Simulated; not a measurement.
# AgCl: response to strain

Aim: deform AgCl (zz strain of -2 %) and compute stress, forces and field gradients with LAPW, PAW and all-electron datasets made for the crystal.

Program: an electronic-structure code. Level of theory: DFT PBEsol, scalar-relativistic. These are calculated values, not measurements.

## (1) Starting point

Symmetry: Cmcm, No. 63, orthorhombic system. Conventional cell: a = 3.742 Å, b = 11.113 Å, c = 3.924 Å, α = 90.00°, β = 90.00°, γ = 90.00°. Around Ag (site symmetry m2m) lie 5 Cl at 2.73 to 2.91 Å and 2 Ag at 3.02 Å. Cl (site symmetry m2m) has 5 Ag at 2.73 to 2.91 Å as nearest neighbours.

Structure file:

```xyz
4
Lattice="1.8709 -5.5566 0.0000 1.8709 5.5566 0.0000 0.0000 0.0000 3.9240" Properties=species:S:1:pos:R:3 pbc="T T T"
Ag    1.8709    1.1496    2.9430
Ag    1.8709   -1.1496    0.9810
Cl    1.8709   -4.0613    0.9810
Cl    1.8709    4.0613    2.9430
```

Atoms are numbered in the order of the input: Ag1, Ag2, Cl3, Cl4.

## (2) After the deformation

Space group Cmcm before, Cmcm after.

## (3) Full-potential LAPW

Contents of input.yaml:

```yaml
crystal:
  lattice:
    - [1.870909703, -5.5565952358, 0.0]
    - [1.870909703, 5.5565952358, 0.0]
    - [0.0, 0.0, 3.845556603]
  atoms:
    - { symbol: Ag, position: [0.3965554, 0.6034446, 0.75] }
    - { symbol: Ag, position: [0.6034446, 0.3965554, 0.25] }
    - { symbol: Cl, position: [0.86544873, 0.13455127, 0.25] }
    - { symbol: Cl, position: [0.13455127, 0.86544873, 0.75] }
kpoints:
  mp_grid: { grid: [9, 9, 8] }
  band_path:
    path:
      - [0.0, 0.0, 0.0]
      - [-0.5, 0.5, 0.0]
      - [-0.2783418463, 0.7216581537, 0.0]
      - [0.2783418463, 0.2783418463, 0.0]
      - [0.0, 0.0, 0.0]
      - [0.0, 0.0, 0.5]
      - [0.2783418463, 0.2783418463, 0.5]
      - [-0.2783418463, 0.7216581537, 0.5]
      - [-0.5, 0.5, 0.5]
    npoints: 5
scf:
  occupations: { method: fermi_dirac, width: 0.03 }
hamiltonian:
  xc: pbesol
  pseudopotentials: { kind: all_electron, lapw: { basis_error: 0.001 } }
output:
  forces: true
  stress: true
  eigenvalues: true
```

Started as:

```bash
$ dft run input.yaml --threads 1 --pin off --max-ram 6144MiB --backend cpu --events-out ev --progress --plain --runs-dir out
```

Output, cut to the lines that bear on the results:

```text
LAPW: plane waves up to 7.634 Å⁻¹, error target 1.0e-3 eV per atom; small_component_spin mean_spin; Cl in spheres of 1.210 Å, 15 of its electrons in bands, Dirac shells []; Ag in spheres of 1.495 Å, 19 of its electrons in bands, Dirac shells []
[...]
Pseudopotentials: kind: all_electron
Pseudopotential: Ag, LAPW, valence charge 19, Koelling and Harmon's equation, gaussian nucleus
Pseudopotential: Cl, LAPW, valence charge 15, Koelling and Harmon's equation, gaussian nucleus
Functional definition: PBEsol
[...]
Crystal: 4 atoms, lattice volume = 79.956 Å³
Basis set: ecut = 222.05068339043416 eV, 613 PW (Γ), FFT grids on a1+a2, a2, a3, exchange–correlation at level 2
Bands: 41, of which v1, the nominal top of the filled ones, is band 34 counted from 1 (33 counted from 0)
Symmetry: 8 space group operations
Space group: Cmcm (ITA 63), of the structure as read, at distance tolerance 4.3e-5 Å
k-points: 125 of 648
[...]
SCF iter   1: F=—  HF=-314256.623260 eV  |F-HF|=—  |Δ(HF+E_count)|=         —  Δρ=2.22e-2  dr2=8.12e-1  ethr=1.19e-3  ⟨swp⟩=2.0  Hψ=33753  notcnv=0
[...]
the basis was enlarged: its passes take 274.8 KiB over the memory plan, 1 of 1 planned eigensolver slots
[...]
SCF iter   9: F=-314256.151239 eV  HF=-314256.151239 eV  |F-HF|=3.18e-8  |Δ(HF+E_count)|=   4.98e-8  Δρ=6.21e-6  dr2=5.39e-8  ethr=3.99e-10  ⟨swp⟩=2.1  Hψ=15008  notcnv=0
[...]
NSCF: frozen V_eff on 41 k-points
SCF converged after 9 iterations
Free energy (F): -314256.151239 eV
[...]
E sigma→0 (E₀):  -314256.151230 eV
Entropy (-TS):   -0.000018 eV (-0.005 meV/atom)
Fermi energy:    10.166516 eV
[...]
--- Forces (eV/Å), atoms counted from 1 ---
  atom   1  Ag    -0.00000000    -0.03034366     0.00000000
  atom   2  Ag     0.00000000     0.03034366    -0.00000000
  atom   3  Cl    -0.00000000     0.00031682     0.00000000
  atom   4  Cl     0.00000000    -0.00031682    -0.00000000
[...]
--- Stress (GPa, compression-positive) ---
       -1.835168       0.000000      -0.000000
        0.000000      -1.522625      -0.000000
       -0.000000      -0.000000      -1.827622
  P = ⅓ Tr σ = -1.7285 GPa (-17.285 kbar)
--- Band table (eV; the first three rows and the last of 125) ---
[...]
```

Wall time 1.7 min (1 thread of Arm Neoverse V2, shared host); peak memory 0.82 GiB.

Result: pressure -1.73 GPa; gap 0.31 eV, indirect from C0–Σ0 to Γ; largest force 0.030 eV/Å.

## (4) PAW on the default files

Contents of input.yaml:

```yaml
crystal:
  lattice:
    - [1.870909703, -5.5565952358, 0.0]
    - [1.870909703, 5.5565952358, 0.0]
    - [0.0, 0.0, 3.845556603]
  atoms:
    - { symbol: Ag, position: [0.3965554, 0.6034446, 0.75] }
    - { symbol: Ag, position: [0.6034446, 0.3965554, 0.25] }
    - { symbol: Cl, position: [0.86544873, 0.13455127, 0.25] }
    - { symbol: Cl, position: [0.13455127, 0.86544873, 0.75] }
kpoints:
  mp_grid: { grid: [9, 9, 8] }
scf:
  occupations: { method: fermi_dirac, width: 0.03 }
hamiltonian:
  xc: pbesol
  pseudopotentials: { kind: paw }
output:
  forces: true
  stress: true
  eigenvalues: true
  efg: { contact_densities: true }
```

Started as:

```bash
$ dft run input.yaml --threads 1 --pin off --max-ram 6144MiB --backend cpu --events-out ev --progress --plain --runs-dir out
```

Output, cut to the lines that bear on the results:

```text
Ag: output.efg is read without spin–orbit coupling, which moves field gradients at and beside such atoms by some per cent and up to a factor of two; PAW files take it under magnetization.noncollinear and magnetization.spin_orbit
[...]
Pseudopotentials: kind: paw
Pseudopotential: Ag, paw, valence charge 19, recommended cutoff 420 eV (normal)
Pseudopotential: Cl, paw, valence charge 7, recommended cutoff 420 eV (normal)
[... 1 set-up line as earlier in the session ...]
[...]
Crystal: 4 atoms, lattice volume = 79.956 Å³
Basis set: ecut = 420 eV, 1577 PW (Γ), exchange–correlation on 80×80×54 points (8 copies of the dense FFT grid, shifted against one another)
Bands: 32, of which v1, the nominal top of the filled ones, is band 26 counted from 1 (25 counted from 0)
[... 2 set-up lines as earlier in the session ...]
k-points: 125 of 648
[...]
--- Stress (GPa, compression-positive) ---
       -1.845865       0.000000      -0.000000
        0.000000      -1.522718      -0.000000
       -0.000000      -0.000000      -1.839019
  P = ⅓ Tr σ = -1.7359 GPa (-17.359 kbar)
--- PAW observables at the nuclei: V_zz in 10²¹ V/m², potentials from the cell's mean, atoms counted from 1 ---
  atom   1  Ag V_zz =    +5.390506   η = 0.0424   by run symmetry: allowed
            electrostatic potential = -7476.000655 V   contact ρ = 946937.300270 e/Å³
  atom   2  Ag V_zz =    +5.390506   η = 0.0424   by run symmetry: allowed
            electrostatic potential = -7476.000655 V   contact ρ = 946937.300270 e/Å³
  atom   3  Cl V_zz =    -6.022771   η = 0.3936   by run symmetry: allowed
            electrostatic potential = -1778.475415 V   contact ρ = 24020.732998 e/Å³
  atom   4  Cl V_zz =    -6.022771   η = 0.3936   by run symmetry: allowed
            electrostatic potential = -1778.475415 V   contact ρ = 24020.732998 e/Å³
--- Band table (eV; the first three rows and the last of 125) ---
[...]
```

Run time: 17 s. Hardware: 1 thread of Arm Neoverse V2, shared host; peak memory 0.53 GiB.

In short: pressure -1.74 GPa; gap on the k mesh 0.33 eV; largest force 0.030 eV/Å; Vzz Ag1 5.39 (η = 0.04), Cl3 -6.02 (η = 0.39) (10²¹ V/m²).

## (5) Datasets made for this crystal

Changes to input.yaml since step 4:

```diff
@@ -16,3 +16,3 @@
   xc: pbesol
-  pseudopotentials: { kind: paw }
+  pseudopotentials: { kind: all_electron, datasets: crystal }
 output:
```

Started as:

```bash
$ dft run input.yaml --threads 1 --pin off --max-ram 6144MiB --backend cpu --events-out ev --progress --plain --runs-dir out
```

Output:

```text
hamiltonian.pseudopotentials.datasets: crystal makes datasets for this crystal and solves the spheres of its atoms anew in each pass: cutoff 260.0 eV, the density's 1040.0 eV; for an error of 0.50 meV an atom under PBE, 2.0 meV for the cell; an energy difference from a run of another recipe may be off by several times the error for the cell, under r2SCAN by more, where some 0.1 meV an atom stays at smaller errors; Cl in spheres of 1.328 Å, 7 of its electrons in bands; Ag in spheres of 1.376 Å, 11 of its electrons in bands, 8 on its site; only band paths and densities of states list, in semicore columns, the levels of the semicore shells that are solved separately: 4s of Ag, 4p of Ag
Ag: output.efg is read without spin–orbit coupling, which moves field gradients at and beside such atoms by some per cent and up to a factor of two; PAW files take it under magnetization.noncollinear and magnetization.spin_orbit
Engine: dft
[... 1 set-up line as earlier in the session ...]
Pseudopotential: Ag, paw, valence charge 19, recommended cutoff 260 eV (normal), Koelling and Harmon's equation, gaussian nucleus
Pseudopotential: Cl, paw, valence charge 7, recommended cutoff 260 eV (normal), Koelling and Harmon's equation, gaussian nucleus
[... 1 set-up line as earlier in the session ...]
  exchange = pbesol_x
  correlation = pbesol_c
Crystal: 4 atoms, lattice volume = 79.956 Å³
Basis set: ecut = 260 eV, 757 PW (Γ), exchange–correlation on 64×64×48 points (8 copies of the dense FFT grid, shifted against one another)
Bands: 22, of which v1, the nominal top of the filled ones, is band 18 counted from 1 (17 counted from 0)
[... 2 set-up lines as earlier in the session ...]
k-points: 125 of 648
Non-local potential: Ag, projectors of the file, l = 0: 1, l = 1: 1, l = 2: 2
Non-local potential: Cl, projectors of the file, l = 0: 1, l = 1: 1, l = 2: 2
PAW form: soft (Blöchl's): semilocal exchange-correlation on the pseudo side does not see the compensation charge
PAW one-centre angular grid: Ag, 590 points (default); XC on its mesh's 1875 points in the sphere
PAW one-centre angular grid: Cl, 110 points (default); XC on its mesh's 1969 points in the sphere
Initial density: superposition of atomic densities (neutral atoms: chi_scale 0, normalization atom)
Initial wavefunctions: pseudopotential atomic-orbital guess
Functional: x = pbesol(κ = 0.804, μ = 0.12345679012345678), c = pbesol(β = 0.046)
iter 1 solved again at ethr=4.10e-3 eV; its pass at ethr=1.00e-1 eV (dr2=1.48e0 eV) is discarded
SCF iter   1: F=—  HF=-314256.605622 eV  |F-HF|=—  |Δ(HF+E_count)|=         —  Δρ=2.93e-2  dr2=1.43e0  ethr=4.10e-3  ⟨swp⟩=3.3  Hψ=13584  notcnv=0
preconditioner: auto → Resta (q_TF=auto, 2.389 Å⁻¹)  ε∞=8.6  [insulator: Δε(μ)=0.176 eV  Ē_g=9.039 eV  σ=0.030 eV  W_gap=0.80  n_scr=18 (ndim 8)  ℏωp=24.9 eV  f_vac=0.000  D(μ)=0.04/eV (n_scr^D=0)  ε∞_Penn≈8.6]
SCF iter   2: F=—  HF=-314256.227950 eV  |F-HF|=—  |Δ(HF+E_count)|=   3.78e-1  Δρ=1.25e-2  dr2=2.53e-1  ethr=3.98e-3  ⟨swp⟩=3.0  Hψ=5921  notcnv=0  defer=3
SCF iter   3: F=—  HF=-314256.148770 eV  |F-HF|=—  |Δ(HF+E_count)|=   7.92e-2  Δρ=5.20e-3  dr2=2.53e-2  ethr=7.02e-4  ⟨swp⟩=3.4  Hψ=7325  notcnv=1  defer=17
SCF iter   4: F=—  HF=-314256.150289 eV  |F-HF|=—  |Δ(HF+E_count)|=   1.52e-3  Δρ=3.61e-3  dr2=7.08e-3  ethr=7.04e-5  ⟨swp⟩=3.5  Hψ=7680  notcnv=0  defer=20
iter 5 solved again at ethr=1.76e-6 eV; its pass at ethr=1.97e-5 eV (dr2=6.34e-4 eV) is discarded
SCF iter   5: F=—  HF=-314256.152122 eV  |F-HF|=—  |Δ(HF+E_count)|=   1.83e-3  Δρ=1.03e-3  dr2=6.44e-4  ethr=1.76e-6  ⟨swp⟩=2.0  Hψ=11341  notcnv=0  defer=4
SCF iter   6: F=—  HF=-314256.151975 eV  |F-HF|=—  |Δ(HF+E_count)|=   1.46e-4  Δρ=3.73e-4  dr2=8.89e-5  ethr=1.76e-6  ⟨swp⟩=2.0  Hψ=5014  notcnv=0  defer=5
SCF iter   7: F=—  HF=-314256.151977 eV  |F-HF|=—  |Δ(HF+E_count)|=   2.13e-6  Δρ=1.06e-4  dr2=1.04e-5  ethr=2.47e-7  ⟨swp⟩=3.0  Hψ=6614  notcnv=0  defer=4
SCF iter   8: F=—  HF=-314256.151978 eV  |F-HF|=—  |Δ(HF+E_count)|=   2.38e-7  Δρ=3.80e-5  dr2=1.41e-6  ethr=2.88e-8  ⟨swp⟩=2.0  Hψ=5022  notcnv=0  defer=2
SCF iter   9: F=-314256.151977 eV  HF=-314256.151977 eV  |F-HF|=2.78e-8  |Δ(HF+E_count)|=   3.50e-7  Δρ=9.97e-6  dr2=8.50e-8  ethr=3.93e-9  ⟨swp⟩=3.0  Hψ=6821  notcnv=0  defer=2
SCF 1 converged in 9 iterations: F = -314256.151979 eV  dr2 = 8.50e-8
  Residual-converged pass: ⟨swp⟩=4.0  Hψ=7954  notcnv=0  max |occ|·‖R‖ = 6.6e-6 eV (tolerance 6.7e-6 eV)  dr2=8.75e-8  dr2_onsite=3.84e-8  max |Δocc| = 2.3e-10
SCF converged after 9 iterations
Free energy (F): -314256.151979 eV
Harris-Foulkes:  -314256.151979 eV  (|F-HF|=2.78e-8)
Internal energy: -314256.151961 eV  (E = F + TS)
E sigma→0 (E₀):  -314256.151970 eV
Entropy (-TS):   -0.000018 eV (-0.005 meV/atom)
Past the cutoff: the bands carry plane waves up to 1.75 times it, of which those up to 1.5 times it add -0.000172 eV an atom, each by itself; the spheres take 0.000263 eV an atom off the energy for waves past 1.75 times it
By the cutoff:   a pressure is off by up to 0.007 GPa (1.2 times the spheres' own share and the shells' term, over an atom's volume, and 0.004 GPa: a bound that held against runs at twice the plane waves)
Past the cutoffs: a stress includes 0.0011 GPa for waves and charges beyond them, in addition to the slope of what the spheres take
In the spheres:  the bands' charges fall short by 2.1e-7 e at most (sound up to 1e-3), those of shells solved beside the bands by 3.0e-7 e (sound up to 5e-4)
Fermi energy:    10.166347 eV
--- Per-component energies (eV) ---
  The terms above E_closure are by the made datasets' own strengths, without shells solved beside the bands.
--- Forces (eV/Å), atoms counted from 1 ---
  atom   1  Ag    -0.00000000    -0.03052077     0.00000000
  atom   2  Ag     0.00000000     0.03052077    -0.00000000
  atom   3  Cl     0.00000000     0.00048691    -0.00000000
  atom   4  Cl    -0.00000000    -0.00048691     0.00000000
  max |Σ_I F_I| component: 1.73e-18 eV/Å
--- Stress (GPa, compression-positive) ---
       -1.833710       0.000000      -0.000000
        0.000000      -1.522014      -0.000000
       -0.000000      -0.000000      -1.826664
  P = ⅓ Tr σ = -1.7275 GPa (-17.275 kbar)
  It holds what live shells' own plane waves past their cutoff add
--- PAW observables at the nuclei: V_zz in 10²¹ V/m², potentials from the cell's mean, atoms counted from 1 ---
  atom   1  Ag V_zz =    +5.355466   η = 0.0398   by run symmetry: allowed
            electrostatic potential = -7474.039019 V   contact ρ = 946930.945764 e/Å³
  atom   2  Ag V_zz =    +5.355466   η = 0.0398   by run symmetry: allowed
            electrostatic potential = -7474.039019 V   contact ρ = 946930.945764 e/Å³
  atom   3  Cl V_zz =    -5.980819   η = 0.3949   by run symmetry: allowed
            electrostatic potential = -1777.086055 V   contact ρ = 24045.364903 e/Å³
  atom   4  Cl V_zz =    -5.980819   η = 0.3949   by run symmetry: allowed
            electrostatic potential = -1777.086055 V   contact ρ = 24045.364903 e/Å³
--- Band table (eV; the first three rows and the last of 125) ---
  k-point 0: bands = ["-5.3527", "-4.7069", "5.2161", "6.4011", "6.5336", "6.6634", "6.6921", "6.9840", "7.0605", "7.1337", "7.3678", "7.3703", "7.4751", "7.5192", "7.6338", "8.1192", "8.2505", "8.3922", "10.2941", "12.9637"]
  k-point 1: bands = ["-5.2998", "-4.6965", "5.2587", "6.0290", "6.2082", "6.5467", "6.5918", "6.6003", "6.9153", "7.1064", "7.3311", "7.3957", "7.5586", "7.7406", "8.1429", "8.2002", "8.2663", "8.5569", "10.8991", "13.3768"]
  k-point 2: bands = ["-5.1573", "-4.6825", "5.3141", "5.3509", "5.7979", "5.9947", "6.0373", "6.4257", "7.0289", "7.0711", "7.3857", "7.4843", "7.5845", "7.7434", "8.3602", "8.4201", "9.0337", "9.0474", "12.0163", "14.3665"]
  k-point 124: bands = ["-4.7865", "-4.7865", "4.3112", "4.3112", "5.5409", "5.5409", "5.9151", "5.9151", "7.3648", "7.3648", "7.4452", "7.4452", "8.0479", "8.0479", "9.0977", "9.0977", "9.8639", "9.8639", "13.4277", "13.4277"]
```

Run time: 32 s. Hardware: 1 thread of Arm Neoverse V2, shared host; peak memory 0.89 GiB.

Result: pressure -1.73 GPa; gap on the k mesh 0.33 eV; largest force 0.031 eV/Å; Vzz Ag1 5.36 (η = 0.04), Cl3 -5.98 (η = 0.39) (10²¹ V/m²).

## (6) Stress and forces compared

Stress (GPa, compression positive):

```
          method     xx     yy     zz    yz    xz    xy
            LAPW  -1.84  -1.52  -1.83  0.00  0.00  0.00
             PAW  -1.85  -1.52  -1.84  0.00  0.00  0.00
crystal datasets  -1.83  -1.52  -1.83  0.00  0.00  0.00
```

Forces (eV/Å):

```
atom  LAPW x  LAPW y  LAPW z  PAW x   PAW y  PAW z  crystal datasets x  crystal datasets y  crystal datasets z
 Ag1   0.000  -0.030   0.000  0.000  -0.030  0.000               0.000              -0.031               0.000
 Ag2   0.000   0.030   0.000  0.000   0.030  0.000               0.000               0.031               0.000
 Cl3   0.000   0.000   0.000  0.000   0.000  0.000               0.000               0.000               0.000
 Cl4   0.000   0.000   0.000  0.000   0.000  0.000               0.000               0.000               0.000
```

| method | pressure (GPa) | gap on the k mesh (eV) | largest force (eV/Å) | Vzz Ag1 (10²¹ V/m²) | Vzz Cl3 (10²¹ V/m²) | SCF cycles, all passes |
| --- | --- | --- | --- | --- | --- | --- |
| LAPW | -1.73 | 0.33 | 0.030 | – | – | 9 |
| PAW | -1.74 | 0.33 | 0.030 | 5.39 | -6.02 | 7 |
| crystal datasets | -1.73 | 0.33 | 0.031 | 5.36 | -5.98 | 9 |

## (7) What came out

```
                                 quantity                                              value
                                 pressure  LAPW -1.73, PAW -1.74, crystal datasets -1.73 GPa
largest shear or deviatoric stress (LAPW)                                           0.21 GPa
```

In words: The largest part of the stress beyond the pressure is 0.21 GPa in size, in the yy component; the atoms are carried along and not relaxed. No run of the undeformed cell stands beside it, so the pressure holds what the given cell had before the change. PAW: stress within 0.01 GPa of LAPW, forces within 1 meV/Å. Crystal datasets: stress within 0.01 GPa of LAPW, forces within 1 meV/Å.
